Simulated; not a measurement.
CaMg: convergence with k mesh

CaMg:

```xyz
2
Lattice="4.0274 0.0000 0.0000 0.0000 4.0274 0.0000 0.0000 0.0000 3.8616" Properties=species:S:1:pos:R:3 pbc="T T T"
Ca   -0.0256   -0.0387    1.9786
Mg    1.9967    2.0243   -0.0095
```

The cell comes from a database or a generator and needn't be the stable form of this composition.

The cell isn't the ideal one: atoms moved at random, drawn with an rms of 0.05 Å.

| Quantity | Value |
| --- | --- |
| Program | unnamed code |
| Task | convergence study |
| Functional | LDA |
| Potentials or basis | built-in PAW earlier set |
| Cutoff | 760 eV |
| Density cutoff | 3040 eV |
| k mesh | 2 × 2 × 2 |
| Occupations | fermi-dirac, width 0.1 eV |
| Spin | no spin polarisation |

These are the settings of the first run; the series varies k mesh, with any setting tied to it.

Hardware: 2 threads of Intel(R) Xeon(R) Platinum 8488C (Sapphire Rapids), with other jobs on the host.

```csv
k mesh,"energy less the tightest run, at zero smearing (meV/atom)",pressure (GPa),largest force (eV/Å),SCF cycles,CPU time (s),peak memory (GiB)
2 × 2 × 2,65.83,-2.52,0.111,7,0.8,0.36
3 × 3 × 3,169.36,-1.49,0.141,7,1.9,0.33
4 × 4 × 4,37.69,-2.06,0.138,7,4.2,0.39
5 × 5 × 5,-9.57,-2.05,0.148,7,7.6,0.46
6 × 6 × 6,2.62,-1.96,0.145,7,13,0.53
8 × 8 × 8,3.79,-2.06,0.146,7,30,0.8
9 × 9 × 10,-0.32,-2.04,0.146,7,48,1
11 × 11 × 11,0.00,-2.04,0.146,7,78,1.5
```

Against the tightest run, the energy stays within 1 meV/atom from 9 × 9 × 10 on; the pressure stays within 0.1 GPa from 4 × 4 × 4 on; the largest force stays within 0.005 eV/Å from 5 × 5 × 5 on. Meshes of other sizes hit other points, so gaps and Fermi surfaces needn't settle smoothly. The tightest run that finished is the yardstick and may itself not be fully converged.

Caveat, for the tightest run too: the PAW data sets come from PBE, with cores solved anew for the run's functional, which leaves a small shift of forces and pressure.
